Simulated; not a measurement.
## Molecular dynamics of H7ClO3

The input (input.yaml):

```yaml
crystal:
  lattice:
    - [3.923914, -5.382283, 0.0]
    - [3.923914, 5.382283, 0.0]
    - [-3.723436, 0.0, 5.436953]
  atoms:
    - { symbol: H, position: [0.8406483, 0.66905873, 0.61256235] }
    - { symbol: H, position: [0.53910454, 0.49959232, 0.36893107] }
    - { symbol: H, position: [0.73191817, 1.04011579, 0.18238493] }
    - { symbol: H, position: [0.44312082, 0.86168479, 1.04694184] }
    - { symbol: H, position: [0.18563279, 0.21408721, 0.19101422] }
    - { symbol: H, position: [0.26519148, 0.38324349, 0.45099754] }
    - { symbol: H, position: [0.27228794, 0.23826917, 0.73887132] }
    - { symbol: H, position: [0.5816792, 0.41599249, -0.06452152] }
    - { symbol: H, position: [0.07493486, 0.52478773, 0.29105826] }
    - { symbol: H, position: [0.053533, 0.6699705, 0.1404814] }
    - { symbol: H, position: [0.80267717, 0.57009652, 0.31851052] }
    - { symbol: H, position: [0.5236964, 0.00693736, 0.66696075] }
    - { symbol: H, position: [0.74127786, -0.04555582, 0.63719046] }
    - { symbol: H, position: [0.59686157, 0.85602613, 0.85211963] }
    - { symbol: Cl, position: [0.99741923, 0.25867751, 0.57071103] }
    - { symbol: Cl, position: [0.13221301, 0.87330736, -0.00039569] }
    - { symbol: O, position: [0.72567455, 0.59914289, 0.42921899] }
    - { symbol: O, position: [0.59921695, 0.88388115, 1.0340395] }
    - { symbol: O, position: [0.29369167, 0.39167507, 0.31799784] }
    - { symbol: O, position: [0.43109955, 0.23688744, 0.80345841] }
    - { symbol: O, position: [-0.01180663, 0.60972146, 0.23688797] }
    - { symbol: O, position: [0.58261453, -0.121891, 0.64718274] }
basis:
  ecutwfc: 420.0
kpoints:
  mp_grid: { grid: [2, 2, 2] }
hamiltonian:
  xc: pbe
scf:
  occupations: { method: fermi_dirac, width: 0.05 }
  lower_state_search: "off"
md:
  timestep: 0.5
  n_steps: 350
  ensemble: nve
  temperature: 910.0
  initial_velocities: maxwell_boltzmann
  seed: 992858
```

Command:

```bash
$ dft run input.yaml --threads 1 --pin off --max-ram 3072MiB --backend cpu --events-out ev --progress --plain --runs-dir out
```

It goes on from the last frame of an earlier run, with new velocities.

Output, in part (step lines):

```
md step     0: t =     0.00 fs  T =   910.0 K  F+E_penalty+E_count = -5790.33543371 eV  E_kin = 2.470159 eV  conserved = -5787.86527513 eV  (9 SCF iters)
md step     1: t =     0.50 fs  T =   872.1 K  F+E_penalty+E_count = -5790.23129826 eV  E_kin = 2.367232 eV  conserved = -5787.86406668 eV  (8 SCF iters)
md step     2: t =     1.00 fs  T =   821.9 K  F+E_penalty+E_count = -5790.09314116 eV  E_kin = 2.230952 eV  conserved = -5787.86218930 eV  (8 SCF iters)
md step     3: t =     1.50 fs  T =   771.5 K  F+E_penalty+E_count = -5789.95344628 eV  E_kin = 2.094104 eV  conserved = -5787.85934199 eV  (8 SCF iters)
md step     4: t =     2.00 fs  T =   736.9 K  F+E_penalty+E_count = -5789.85747413 eV  E_kin = 2.000394 eV  conserved = -5787.85707998 eV  (8 SCF iters)
md step     5: t =     2.50 fs  T =   730.0 K  F+E_penalty+E_count = -5789.83947814 eV  E_kin = 1.981572 eV  conserved = -5787.85790594 eV  (5 SCF iters)
md step     6: t =     3.00 fs  T =   746.9 K  F+E_penalty+E_count = -5789.88902425 eV  E_kin = 2.027353 eV  conserved = -5787.86167116 eV  (5 SCF iters)
md step     7: t =     3.50 fs  T =   770.4 K  F+E_penalty+E_count = -5789.95573615 eV  E_kin = 2.091252 eV  conserved = -5787.86448427 eV  (5 SCF iters)
[... lines left out ...]
md step   350: t =   175.00 fs  T =   742.5 K  F+E_penalty+E_count = -5789.87597983 eV  E_kin = 2.015547 eV  conserved = -5787.86043270 eV  (8 SCF iters)
```

The steps, from the saved trajectory:

```json
{"time (fs)": "0.0", "T (K)": "910", "potential energy less start (eV)": "0.000", "conserved less start (meV/atom)": "0.00"}
{"time (fs)": "5.5", "T (K)": "843", "potential energy less start (eV)": "0.174", "conserved less start (meV/atom)": "-0.29"}
{"time (fs)": "11.0", "T (K)": "747", "potential energy less start (eV)": "0.446", "conserved less start (meV/atom)": "0.10"}
{"time (fs)": "16.5", "T (K)": "747", "potential energy less start (eV)": "0.450", "conserved less start (meV/atom)": "0.33"}
{"time (fs)": "22.0", "T (K)": "819", "potential energy less start (eV)": "0.250", "conserved less start (meV/atom)": "0.10"}
{"time (fs)": "27.5", "T (K)": "764", "potential energy less start (eV)": "0.408", "conserved less start (meV/atom)": "0.59"}
{"time (fs)": "33.0", "T (K)": "749", "potential energy less start (eV)": "0.438", "conserved less start (meV/atom)": "0.11"}
{"time (fs)": "38.5", "T (K)": "743", "potential energy less start (eV)": "0.460", "conserved less start (meV/atom)": "0.28"}
{"time (fs)": "44.0", "T (K)": "669", "potential energy less start (eV)": "0.662", "conserved less start (meV/atom)": "0.33"}
{"time (fs)": "49.5", "T (K)": "732", "potential energy less start (eV)": "0.491", "conserved less start (meV/atom)": "0.39"}
{"time (fs)": "55.0", "T (K)": "697", "potential energy less start (eV)": "0.590", "conserved less start (meV/atom)": "0.56"}
{"time (fs)": "60.5", "T (K)": "696", "potential energy less start (eV)": "0.591", "conserved less start (meV/atom)": "0.52"}
{"time (fs)": "66.0", "T (K)": "717", "potential energy less start (eV)": "0.528", "conserved less start (meV/atom)": "0.21"}
{"time (fs)": "71.5", "T (K)": "729", "potential energy less start (eV)": "0.497", "conserved less start (meV/atom)": "0.27"}
{"time (fs)": "77.0", "T (K)": "836", "potential energy less start (eV)": "0.207", "conserved less start (meV/atom)": "0.25"}
{"time (fs)": "82.5", "T (K)": "868", "potential energy less start (eV)": "0.121", "conserved less start (meV/atom)": "0.29"}
{"time (fs)": "88.0", "T (K)": "751", "potential energy less start (eV)": "0.438", "conserved less start (meV/atom)": "0.24"}
{"time (fs)": "93.5", "T (K)": "709", "potential energy less start (eV)": "0.554", "conserved less start (meV/atom)": "0.35"}
{"time (fs)": "99.0", "T (K)": "571", "potential energy less start (eV)": "0.931", "conserved less start (meV/atom)": "0.46"}
{"time (fs)": "104.5", "T (K)": "618", "potential energy less start (eV)": "0.800", "conserved less start (meV/atom)": "0.31"}
{"time (fs)": "110.0", "T (K)": "804", "potential energy less start (eV)": "0.289", "conserved less start (meV/atom)": "0.09"}
{"time (fs)": "115.5", "T (K)": "651", "potential energy less start (eV)": "0.706", "conserved less start (meV/atom)": "0.05"}
{"time (fs)": "121.0", "T (K)": "802", "potential energy less start (eV)": "0.290", "conserved less start (meV/atom)": "-0.09"}
{"time (fs)": "126.5", "T (K)": "679", "potential energy less start (eV)": "0.626", "conserved less start (meV/atom)": "-0.02"}
{"time (fs)": "132.0", "T (K)": "754", "potential energy less start (eV)": "0.427", "conserved less start (meV/atom)": "0.19"}
{"time (fs)": "137.5", "T (K)": "787", "potential energy less start (eV)": "0.338", "conserved less start (meV/atom)": "0.21"}
{"time (fs)": "143.0", "T (K)": "735", "potential energy less start (eV)": "0.479", "conserved less start (meV/atom)": "0.18"}
{"time (fs)": "148.5", "T (K)": "656", "potential energy less start (eV)": "0.691", "conserved less start (meV/atom)": "0.11"}
{"time (fs)": "154.0", "T (K)": "699", "potential energy less start (eV)": "0.580", "conserved less start (meV/atom)": "0.32"}
{"time (fs)": "159.5", "T (K)": "700", "potential energy less start (eV)": "0.581", "conserved less start (meV/atom)": "0.54"}
{"time (fs)": "165.0", "T (K)": "776", "potential energy less start (eV)": "0.370", "conserved less start (meV/atom)": "0.27"}
{"time (fs)": "170.5", "T (K)": "690", "potential energy less start (eV)": "0.604", "conserved less start (meV/atom)": "0.27"}
```

All steps were run. The conserved energy stayed within 0.63 meV per atom of its start (net change 0.22 meV per atom), so the integration is sound. A run of 0.17 ps of so small a system gives no equilibrium averages. Limits of this set-up: coarse k mesh.

Mean squared displacements from the first frame to the last, about the centre of mass: H 0.93 Å², Cl 0.68 Å², O 1.09 Å².

Last frame:

```xyz
22
Lattice="3.9239 -5.3823 0.0000 3.9239 5.3823 0.0000 -3.7234 0.0000 5.4370" Properties=species:S:1:pos:R:3
H 3.546 -0.584 3.109
H 2.734 -0.513 1.850
H 5.594 1.387 0.816
H 0.750 2.166 5.445
H 0.929 0.874 0.887
H 0.442 0.497 2.274
H -0.639 -0.250 4.090
H 4.551 0.361 -0.289
H 1.699 2.208 2.046
H 2.617 3.612 1.738
H 4.909 -1.697 1.933
H 0.310 -1.560 4.612
H 1.497 -3.510 3.703
H 3.960 1.776 4.483
Cl 2.232 -4.389 2.226
Cl 3.661 3.892 -0.029
O 3.651 -0.678 2.170
O 1.279 1.292 5.360
O 1.260 0.739 1.842
O 0.336 -0.565 4.431
O 1.806 3.207 2.340
O 0.905 -3.196 4.611
```

Time of the run: 20 min on 1 thread of Intel(R) Xeon(R) Platinum 8259CL CPU @ 2.50GHz (Skylake/Cascade Lake) (shared host), peak memory 0.59 GiB.
